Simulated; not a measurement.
# BClH₃NOSi: single points with varied inputs, part 2 of 2

Gaussian basis; the settings change from run to run.

## Step 7: PBE/cc-pVDZ

Set apart from the defaults: charge -1, multiplicity 2, restricted open-shell orbitals.

Input file in.yaml:

```yaml
crystal:
  periodic: [false, false, false]
  atoms:
    - {symbol: O, position_ang: [0.082251, 0.488275, 1.847675]}
    - {symbol: Si, position_ang: [0.128514, 0.517393, 0.216839]}
    - {symbol: Cl, position_ang: [-0.760996, 2.285597, -0.351247]}
    - {symbol: B, position_ang: [0.932800, -0.755854, -0.935742]}
    - {symbol: N, position_ang: [-0.429018, -0.876953, -0.629094]}
    - {symbol: H, position_ang: [-0.403639, 1.193634, 2.279797]}
    - {symbol: H, position_ang: [1.698478, -1.378888, -1.595804]}
    - {symbol: H, position_ang: [-1.156291, -1.530404, -0.888222]}
basis:
  gaussian: {orbitals: cc-pVDZ}
total_charge: -1
magnetization: {spin_polarized: false, initial_magnetization: 1}
hamiltonian: {xc: {name: PBE}}
output: {forces: true}
```

On the command line:

```console
dft run in.yaml --threads 2 --pin off --events-out ev --progress --plain --max-ram 4352MiB
```

Log (excerpt; [...] marks lines left out):

```text
Functional definition: PBE
  name "PBE"
  cite "Perdew, Burke & Ernzerhof, Phys. Rev. Lett. 77, 3865 (1996) doi:10.1103/PhysRevLett.77.3865"
  parent pbe
[...]
1163 factors; their error is unknown
[...]
mean field -24649.15366308 eV, -905.8396893217 hartree, gradient 5.7e-6 eV, S^2 0.750000; 7 other end points of the search recorded, 0 dependent functions left out
[...]
reference -24649.15369845 eV, -905.8396906218 hartree; 28, 27 occupied and 65, 66 virtual orbitals, 1163 factors
Total energy: -24649.15369845 eV, -905.8396906218 hartree
Atom 0 at     0.082251     0.488275     1.847675 Å, force     0.470670    -0.812909     2.047067 eV/Å
Atom 1 at     0.128514     0.517393     0.216839 Å, force     2.162445    -1.447431    -1.921795 eV/Å
Atom 2 at    -0.760996     2.285597    -0.351247 Å, force    -1.081594     1.811849    -0.374068 eV/Å
Atom 3 at     0.932800    -0.755854    -0.935742 Å, force     3.280331     0.680868    -0.532166 eV/Å
Atom 4 at    -0.429018    -0.876953    -0.629094 Å, force    -4.083153    -0.721417     0.502832 eV/Å
Atom 5 at    -0.403639     1.193634     2.279797 Å, force    -0.879508     1.082239     0.701751 eV/Å
Atom 6 at     1.698478    -1.378888    -1.595804 Å, force     0.524511    -0.264360    -0.341650 eV/Å
Atom 7 at    -1.156291    -1.530404    -0.888222 Å, force    -0.393702    -0.328839    -0.081972 eV/Å
Dipole moment:    -0.864831     0.657468     0.490479 e Å
```

Wall time 3.1 s (2 threads of AMD EPYC 9R45, shared host); peak memory 0.26 GiB.

Largest force 4.177 eV/Å.

## Step 8: SPW92/6-31G*

This run has a grid of angular degree 47.

in.yaml: that of step 7 with these lines changed.

```diff
@@ -12,6 +12,3 @@
 basis:
-  gaussian: {orbitals: cc-pVDZ}
-total_charge: -1
-magnetization: {spin_polarized: false, initial_magnetization: 1}
-hamiltonian: {xc: {name: PBE}}
-output: {forces: true}
+  gaussian: {orbitals: "6-31G*", final_grid: {core_spheres: 20, valence_spheres: 16, degree: 47}}
+hamiltonian: {xc: {name: SPW92}}
```

Launched as before.

Log:

```text
Functional definition: SPW92
  name "SPW92"
  cite "Dirac, Proc. Camb. Phil. Soc. 26, 376 (1930) doi:10.1017/S0305004100016108"
  cite "Slater, Phys. Rev. 81, 385 (1951) doi:10.1103/PhysRev.81.385"
  cite "Perdew & Wang, Phys. Rev. B 45, 13244 (1992) doi:10.1103/PhysRevB.45.13244"
  exchange = slater_x
  correlation = pw_c
1017 factors; their error is unknown
mean field evaluation 1: about -24545.6550 eV, gradient 7.8e1 eV
mean field evaluation 2: about -24501.7494 eV, gradient 1.6e2 eV
mean field evaluation 4: about -24557.1708 eV, gradient 1.0e1 eV
mean field evaluation 8: about -24557.4443 eV, gradient 5.9e-2 eV
mean field evaluation 16: about -24557.3731 eV, gradient 3.4e-5 eV
mean field -24557.37307045 eV, -902.4668147537 hartree, gradient 3.4e-5 eV, S^2 0.000000; 0 other end points of the search recorded, 0 dependent functions left out
reference -24557.37310028 eV, -902.4668158500 hartree; 27, 27 occupied and 62, 62 virtual orbitals, 1017 factors
Total energy: -24557.37310028 eV, -902.4668158500 hartree
```

Wall time 0.45 s (2 threads of AMD EPYC 9R45, shared host).

## Step 9: PBEsol/cc-pVTZ-DK

Options: atoms shaken by 0.08 Å, D4 dispersion.

Input file in.yaml:

```yaml
crystal:
  periodic: [false, false, false]
  atoms:
    - {symbol: O, position_ang: [0.053070, 0.573593, 1.860250]}
    - {symbol: Si, position_ang: [0.010943, 0.476398, 0.212527]}
    - {symbol: Cl, position_ang: [-0.758193, 2.341558, -0.325019]}
    - {symbol: B, position_ang: [0.848005, -0.825424, -0.917595]}
    - {symbol: N, position_ang: [-0.511636, -0.818377, -0.640454]}
    - {symbol: H, position_ang: [-0.405839, 1.260210, 2.351415]}
    - {symbol: H, position_ang: [1.786994, -1.413049, -1.668745]}
    - {symbol: H, position_ang: [-1.182266, -1.632833, -1.024935]}
basis:
  gaussian: {orbitals: cc-pVTZ-DK}
hamiltonian: {xc: {name: PBEsol}, dispersion: d4}
output: {forces: true}
```

Launched as before.

Log (excerpt; [...] marks lines left out):

```text
Functional definition: PBEsol
  name "PBEsol"
  cite "Perdew et al., Phys. Rev. Lett. 100, 136406 (2008) doi:10.1103/PhysRevLett.100.136406"
  cite "Perdew, Burke & Ernzerhof, Phys. Rev. Lett. 77, 3865 (1996) doi:10.1103/PhysRevLett.77.3865"
  parent pbesol
[...]
1285 factors; their error is unknown
[...]
mean field -24661.15243826 eV, -906.2806361767 hartree, gradient 4.4e-5 eV, S^2 0.000000; 0 other end points of the search recorded, 0 dependent functions left out
[...]
reference -24661.15248032 eV, -906.2806377223 hartree; 27, 27 occupied and 173, 173 virtual orbitals, 1285 factors
Total energy: -24661.21880306 eV, -906.2830750379 hartree
Relativity: scalar
Atom 0 at     0.053070     0.573593     1.860250 Å, force     0.203861    -0.952178    -0.209176 eV/Å
Atom 1 at     0.010943     0.476398     0.212527 Å, force     1.709071     3.071203     1.736295 eV/Å
Atom 2 at    -0.758193     2.341558    -0.325019 Å, force    -0.128554    -0.169249    -0.160950 eV/Å
Atom 3 at     0.848005    -0.825424    -0.917595 Å, force     2.703845     0.367739    -0.939385 eV/Å
Atom 4 at    -0.511636    -0.818377    -0.640454 Å, force    -3.223500    -5.660924    -2.815445 eV/Å
Atom 5 at    -0.405839     1.260210     2.351415 Å, force    -0.320325     0.378536    -0.061234 eV/Å
Atom 6 at     1.786994    -1.413049    -1.668745 Å, force    -1.901364     0.705944     1.314914 eV/Å
Atom 7 at    -1.182266    -1.632833    -1.024935 Å, force     0.956966     2.258930     1.134981 eV/Å
Dipole moment:    -0.302985    -0.295687     0.055591 e Å
```

It took 1.4 s on 2 threads of AMD EPYC 9R45, shared host; peak memory 0.26 GiB.

Largest force 7.097 eV/Å, dipole 2.05 D.

## Step 10: SPW92/def2-TZVP

Input file in.yaml:

```yaml
crystal:
  periodic: [false, false, false]
  atoms:
    - {symbol: O, position_ang: [0.082251, 0.488275, 1.847675]}
    - {symbol: Si, position_ang: [0.128514, 0.517393, 0.216839]}
    - {symbol: Cl, position_ang: [-0.760996, 2.285597, -0.351247]}
    - {symbol: B, position_ang: [0.932800, -0.755854, -0.935742]}
    - {symbol: N, position_ang: [-0.429018, -0.876953, -0.629094]}
    - {symbol: H, position_ang: [-0.403639, 1.193634, 2.279797]}
    - {symbol: H, position_ang: [1.698478, -1.378888, -1.595804]}
    - {symbol: H, position_ang: [-1.156291, -1.530404, -0.888222]}
basis:
  gaussian: {orbitals: def2-TZVP}
hamiltonian: {xc: {name: SPW92}}
output: {forces: true}
```

The command is unchanged.

Log (excerpt; [...] marks lines left out):

```text
Functional definition: SPW92
  name "SPW92"
  cite "Dirac, Proc. Camb. Phil. Soc. 26, 376 (1930) doi:10.1017/S0305004100016108"
  cite "Slater, Phys. Rev. 81, 385 (1951) doi:10.1103/PhysRev.81.385"
  cite "Perdew & Wang, Phys. Rev. B 45, 13244 (1992) doi:10.1103/PhysRevB.45.13244"
[...]
1115 factors; their error is unknown
[...]
mean field -24561.48625219 eV, -902.6179713947 hartree, gradient 2.8e-5 eV, S^2 0.000000; 0 other end points of the search recorded, 0 dependent functions left out
[...]
reference -24561.48629120 eV, -902.6179728283 hartree; 27, 27 occupied and 158, 158 virtual orbitals, 1115 factors
Total energy: -24561.48629120 eV, -902.6179728283 hartree
Atom 0 at     0.082251     0.488275     1.847675 Å, force     0.321718    -0.518198    -0.388876 eV/Å
Atom 1 at     0.128514     0.517393     0.216839 Å, force     0.070892     0.127324     0.021090 eV/Å
Atom 2 at    -0.760996     2.285597    -0.351247 Å, force     0.019854    -0.106241     0.038144 eV/Å
Atom 3 at     0.932800    -0.755854    -0.935742 Å, force    -0.269467     0.141915     0.189866 eV/Å
Atom 4 at    -0.429018    -0.876953    -0.629094 Å, force     0.470433     0.340631     0.109187 eV/Å
Atom 5 at    -0.403639     1.193634     2.279797 Å, force    -0.348080     0.500462     0.300580 eV/Å
Atom 6 at     1.698478    -1.378888    -1.595804 Å, force     0.135175    -0.125856    -0.125158 eV/Å
Atom 7 at    -1.156291    -1.530404    -0.888222 Å, force    -0.400525    -0.360037    -0.144832 eV/Å
Dipole moment:    -0.295460    -0.141316     0.064676 e Å
```

Wall time 0.8 s (2 threads of AMD EPYC 9R45, shared host).

Largest force 0.723 eV/Å, dipole 1.60 D.

## Step 11: The runs in one table

```
               level  charge  multiplicity               geometry  functions  energy (eV)    time
      MP2/def2-TZVPP      -1             2   shaken, point charge        219   -24635.905     5 s
        SPW92/STO-3G       0             1                 shaken         36   -24309.374   0.2 s
        HSE06/6-31G*       0             1                relaxed         89   -24651.175   0.5 s
rPW86-PBE/def2-mTZVP       0             1  relaxed, point charge        115   -24693.799   1.2 s
  B2GP-PLYP/def2-SVP       0             3                relaxed         93   -24635.464    14 s
         PBE/cc-pVDZ      -1             2                relaxed         93   -24649.154   3.1 s
        SPW92/6-31G*       0             1                relaxed         89   -24557.373  0.45 s
   PBEsol/cc-pVTZ-DK       0             1                 shaken        200   -24661.219   1.4 s
     SPW92/def2-TZVP       0             1                relaxed        185   -24561.486   0.8 s
```

## Step 12: Outcome

This closing draws on all 2 parts.

| quantity | value |
| --- | --- |
| runs | 9 |
| quickest | SPW92/STO-3G, 0.2 s |
| slowest | B2GP-PLYP/def2-SVP, 14 s |
| spread of total energies, same state and geometry | 93.8 eV |
| dipole, same state and geometry | 1.60 to 1.64 D |

**Reading.** B2GP-PLYP/def2-SVP took 70 times as long as SPW92/STO-3G. The jobs differ in tasks and options as well as level. The totals spread over 94 eV; they can't be compared across methods or bases. At the PBE0-D4/def2-TZVP geometry and in the same state, runs without warnings or point charges leave forces up to 0.72 eV/Å (SPW92/def2-TZVP), against 7.1 eV/Å where the atoms were moved.
